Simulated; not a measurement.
**NbC: response to strain**

NbC is deformed so: zz strain of -1 %. What stress and forces result, by LAPW, PAW and all-electron datasets made for the crystal?

Method: DFT PBE, scalar-relativistic.

### 1 The system as given

It takes space group Fm-3m (No. 225, cubic). Conventional cell: a = 4.400 Å, b = 4.400 Å, c = 4.400 Å, α = 90.00°, β = 90.00°, γ = 90.00°. Nb (site symmetry m-3m) has 6 C at 2.20 Å as nearest neighbours. C (site symmetry m-3m) has 6 Nb at 2.20 Å as nearest neighbours.

Structure file:

```
Nb C
1.0
     0.00000    2.20000    2.20000
     2.20000    0.00000    2.20000
     2.20000    2.20000    0.00000
Nb C
1 1
Direct
  0.00000 0.00000 0.00000
  0.50000 0.50000 0.50000
```

Atoms are numbered in the order of the input: Nb1, C2.

### 2 The deformed structure

Space group Fm-3m before, I4/mmm after.

### 3 Full-potential LAPW

File input.yaml:

```yaml
crystal:
  lattice:
    - [0.0, 2.2, 2.178]
    - [2.2, 0.0, 2.178]
    - [2.2, 2.2, 0.0]
  atoms:
    - { symbol: Nb, position: [0.0, 0.0, 0.0] }
    - { symbol: C, position: [0.5, 0.5, 0.5] }
kpoints:
  mp_grid: { grid: [14, 14, 14] }
  band_path:
    path:
      - [0.0, 0.0, 0.0]
      - [0.0, 0.5, 0.5]
      - [0.25, 0.75, 0.5]
      - [0.0, 0.5, 0.0]
      - [0.0, 0.0, 0.0]
      - [0.5, 0.5, 0.0]
      - [0.3775380063, 0.6224619937, 0.0]
      - [-0.3775380063, 0.3775380063, 0.0]
      - [0.0, 0.0, 0.0]
    npoints: 5
scf:
  occupations: { method: fermi_dirac, width: 0.08 }
hamiltonian:
  xc: pbe
  pseudopotentials: { kind: all_electron, lapw: { basis_error: 0.00025 } }
output:
  forces: true
  stress: true
  eigenvalues: true
```

Command:

```console
dft run input.yaml --threads 1 --pin off --max-ram 3072MiB --backend cpu --events-out ev --progress --plain --runs-dir out
```

What it wrote (excerpt; [...] marks lines left out):

```text
LAPW: plane waves up to 9.611 Å⁻¹, error target 2.5e-4 eV per atom; small_component_spin mean_spin; C in spheres of 0.964 Å, 6 of its electrons in bands, Dirac shells []; Nb in spheres of 1.214 Å, 31 of its electrons in bands, Dirac shells []
[...]
Pseudopotentials: kind: all_electron
Pseudopotential: Nb, LAPW, valence charge 31, Koelling and Harmon's equation, gaussian nucleus
Pseudopotential: C, LAPW, valence charge 6, Koelling and Harmon's equation, gaussian nucleus
Functional definition: PBE
[...]
Crystal: 2 atoms, lattice volume = 21.083 Å³
Basis set: ecut = 351.92535582673963 eV, 331 PW (Γ), exchange–correlation at level 2
Bands: 23, of which v1, the nominal top of the filled ones, is band 19 counted from 1 (18 counted from 0)
Symmetry: 16 space group operations
Space group: I4/mmm (ITA 139), of the structure as read, at distance tolerance 2.8e-5 Å
k-points: 244 of 2744
[...]
SCF iter   1: F=—  HF=-104987.250365 eV  |F-HF|=—  |Δ(HF+E_count)|=         —  Δρ=1.87e-1  dr2=9.33e0  ethr=2.52e-2  ⟨swp⟩=2.0  Hψ=35879  notcnv=0
[...]
the basis was enlarged: its passes take 233.3 KiB over the memory plan, 1 of 1 planned eigensolver slots
[...]
SCF iter  10: F=-104983.578457 eV  HF=-104983.578457 eV  |F-HF|=4.22e-10  |Δ(HF+E_count)|=   5.37e-8  Δρ=3.49e-6  dr2=2.06e-9  ethr=6.09e-10  ⟨swp⟩=2.0  Hψ=18270  notcnv=0
[...]
NSCF: frozen V_eff on 41 k-points
SCF converged after 10 iterations
Free energy (F): -104983.578457 eV
[...]
E sigma→0 (E₀):  -104983.571579 eV
Entropy (-TS):   -0.013757 eV (-6.878 meV/atom)
Fermi energy:    21.991752 eV
[...]
--- Forces (eV/Å), atoms counted from 1 ---
  atom   1  Nb     0.00000000     0.00000000     0.00000000
  atom   2  C      0.00000000     0.00000000     0.00000000
[...]
--- Stress (GPa, compression-positive) ---
       20.985945       0.000000       0.000000
        0.000000      20.985945       0.000000
        0.000000       0.000000      28.335839
  P = ⅓ Tr σ = 23.4359 GPa (234.359 kbar)
--- Band table (eV; the first three rows and the last of 244) ---
[...]
```

It took 69 s on 1 thread of Intel Xeon Platinum 8375C at 2.90GHz (Ice Lake), shared host; peak memory 0.88 GiB.

This run gives: pressure 23.44 GPa; no gap.

### 4 Frozen-core PAW

File input.yaml:

```yaml
crystal:
  lattice:
    - [0.0, 2.2, 2.178]
    - [2.2, 0.0, 2.178]
    - [2.2, 2.2, 0.0]
  atoms:
    - { symbol: Nb, position: [0.0, 0.0, 0.0] }
    - { symbol: C, position: [0.5, 0.5, 0.5] }
kpoints:
  mp_grid: { grid: [14, 14, 14] }
scf:
  occupations: { method: fermi_dirac, width: 0.08 }
hamiltonian:
  xc: pbe
  pseudopotentials: { kind: paw }
output:
  forces: true
  stress: true
  eigenvalues: true
  efg: { contact_densities: true }
```

Command:

```console
dft run input.yaml --threads 1 --pin off --max-ram 3072MiB --backend cpu --events-out ev --progress --plain --runs-dir out
```

What it wrote (excerpt; [...] marks lines left out):

```text
Nb: output.efg is read without spin–orbit coupling, which moves field gradients at and beside such atoms by some per cent and up to a factor of two; PAW files take it under magnetization.noncollinear and magnetization.spin_orbit
[...]
Pseudopotentials: kind: paw
Pseudopotential: Nb, paw, valence charge 13, recommended cutoff 420 eV (normal)
Pseudopotential: C, paw, valence charge 4, recommended cutoff 420 eV (normal)
[... 1 set-up line as earlier in the session ...]
[...]
Crystal: 2 atoms, lattice volume = 21.083 Å³
Basis set: ecut = 420 eV, 411 PW (Γ), exchange–correlation on 48×48×48 points (8 copies of the dense FFT grid, shifted against one another)
Bands: 13, of which v1, the nominal top of the filled ones, is band 9 counted from 1 (8 counted from 0)
[... 2 set-up lines as earlier in the session ...]
k-points: 244 of 2744
[...]
  atom   1  Nb    -0.00000000     0.00000000    -0.00000000
  atom   2  C      0.00000000    -0.00000000    -0.00000000
[...]
--- Stress (GPa, compression-positive) ---
       21.024785       0.000000       0.000000
        0.000000      21.024785       0.000000
        0.000000      -0.000000      28.376602
  P = ⅓ Tr σ = 23.4754 GPa (234.754 kbar)
--- PAW observables at the nuclei: V_zz in 10²¹ V/m², potentials from the cell's mean, atoms counted from 1 ---
  atom   1  Nb V_zz =    -1.966652   η = 0.0000   by run symmetry: allowed
            electrostatic potential = -6145.960086 V   contact ρ = 540910.889558 e/Å³
  atom   2  C  V_zz =    -0.154542   η = 0.0000   by run symmetry: allowed
            electrostatic potential = -428.036279 V   contact ρ = 869.336761 e/Å³
--- Band table (eV; the first three rows and the last of 244) ---
  k-point 0: bands = ["-35.6061", "-11.2806", "-11.2806", "-11.2803", "6.2867", "18.5726", "18.5726", "18.6885", "19.7164", "19.7164", "19.7844", "20.3701", "20.4835", "28.3296", "29.9675", "43.0797", "43.3268"]
[...]
```

Wall time 5.8 s (1 thread of Intel Xeon Platinum 8375C at 2.90GHz (Ice Lake), shared host); peak memory 0.43 GiB.

In short: pressure 23.48 GPa; no gap; Vzz Nb1 -1.97 (η = 0.00), C2 -0.15 (η = 0.00) (10²¹ V/m²).

### 5 All-electron PAW on datasets made for the crystal

input.yaml, as its differences from that of step 4:

```diff
@@ -14,3 +14,3 @@
   xc: pbe
-  pseudopotentials: { kind: paw }
+  pseudopotentials: { kind: all_electron, datasets: crystal }
 output:
```

Command:

```console
dft run input.yaml --threads 1 --pin off --max-ram 3072MiB --backend cpu --events-out ev --progress --plain --runs-dir out
```

What it wrote (excerpt; [...] marks lines left out):

```text
[...]
band count auto-derived: 15 (N_el = 17.0; filled up to band 9; 13 by the electrons, moments and atoms)
Nb: output.efg is read without spin–orbit coupling, which moves field gradients at and beside such atoms by some per cent and up to a factor of two; PAW files take it under magnetization.noncollinear and magnetization.spin_orbit
[...]
[... 1 set-up line as earlier in the session ...]
Pseudopotential: Nb, paw, valence charge 13, recommended cutoff 340 eV (normal), Koelling and Harmon's equation, gaussian nucleus
Pseudopotential: C, paw, valence charge 4, recommended cutoff 340 eV (normal), Koelling and Harmon's equation, gaussian nucleus
[... 1 set-up line as earlier in the session ...]
[...]
Crystal: 2 atoms, lattice volume = 21.083 Å³
Basis set: ecut = 340 eV, 307 PW (Γ), exchange–correlation on 40×40×40 points (8 copies of the dense FFT grid, shifted against one another)
[...]
--- Forces (eV/Å), atoms counted from 1 ---
  atom   1  Nb    -0.00000000     0.00000000     0.00000000
  atom   2  C      0.00000000     0.00000000     0.00000000
[...]
--- Stress (GPa, compression-positive) ---
       20.989127       0.000000       0.000000
        0.000000      20.989127       0.000000
        0.000000       0.000000      28.339198
  P = ⅓ Tr σ = 23.4392 GPa (234.392 kbar)
--- PAW observables at the nuclei: V_zz in 10²¹ V/m², potentials from the cell's mean, atoms counted from 1 ---
  atom   1  Nb V_zz =    -2.013683   η = 0.0000   by run symmetry: allowed
            electrostatic potential = -6145.996218 V   contact ρ = 540970.638615 e/Å³
  atom   2  C  V_zz =    -0.156468   η = 0.0000   by run symmetry: allowed
            electrostatic potential = -428.034289 V   contact ρ = 869.486846 e/Å³
--- Band table (eV; the first three rows and the last of 244) ---
  k-point 0: bands = ["-33.6846", "-9.3564", "-9.3564", "-9.3561", "8.2112", "20.4955", "20.4955", "20.6115", "21.6391", "21.6391", "21.7071", "22.2914", "22.4046", "30.2700"]
[...]
```

Wall time 21 s (1 thread of Intel Xeon Platinum 8375C at 2.90GHz (Ice Lake), shared host); peak memory 0.63 GiB.

Result: pressure 23.44 GPa; no gap; Vzz Nb1 -2.01 (η = 0.00), C2 -0.16 (η = 0.00) (10²¹ V/m²).

### 6 Side by side

Stress (GPa, compression positive):

```csv
method,xx,yy,zz,yz,xz,xy
LAPW,20.99,20.99,28.34,0.00,0.00,0.00
PAW,21.02,21.02,28.38,0.00,0.00,0.00
crystal datasets,20.99,20.99,28.34,0.00,0.00,0.00
```

| method | pressure (GPa) | Vzz Nb1 (10²¹ V/m²) | Vzz C2 (10²¹ V/m²) | SCF cycles, all passes |
| --- | --- | --- | --- | --- |
| LAPW | 23.44 | – | – | 10 |
| PAW | 23.48 | -1.97 | -0.15 | 6 |
| crystal datasets | 23.44 | -2.01 | -0.16 | 8 |

### 7 Outcome

```
                                 quantity                                              value
                                 pressure  LAPW 23.44, PAW 23.48, crystal datasets 23.44 GPa
largest shear or deviatoric stress (LAPW)                                           4.90 GPa
```

**Reading.** The largest part of the stress beyond the pressure is 4.90 GPa in size, in the zz component; the atoms are carried along and not relaxed. No run of the undeformed cell stands beside it, so the pressure holds what the given cell had before the change. PAW: stress within 0.04 GPa of LAPW. Crystal datasets: stress within 0.01 GPa of LAPW.
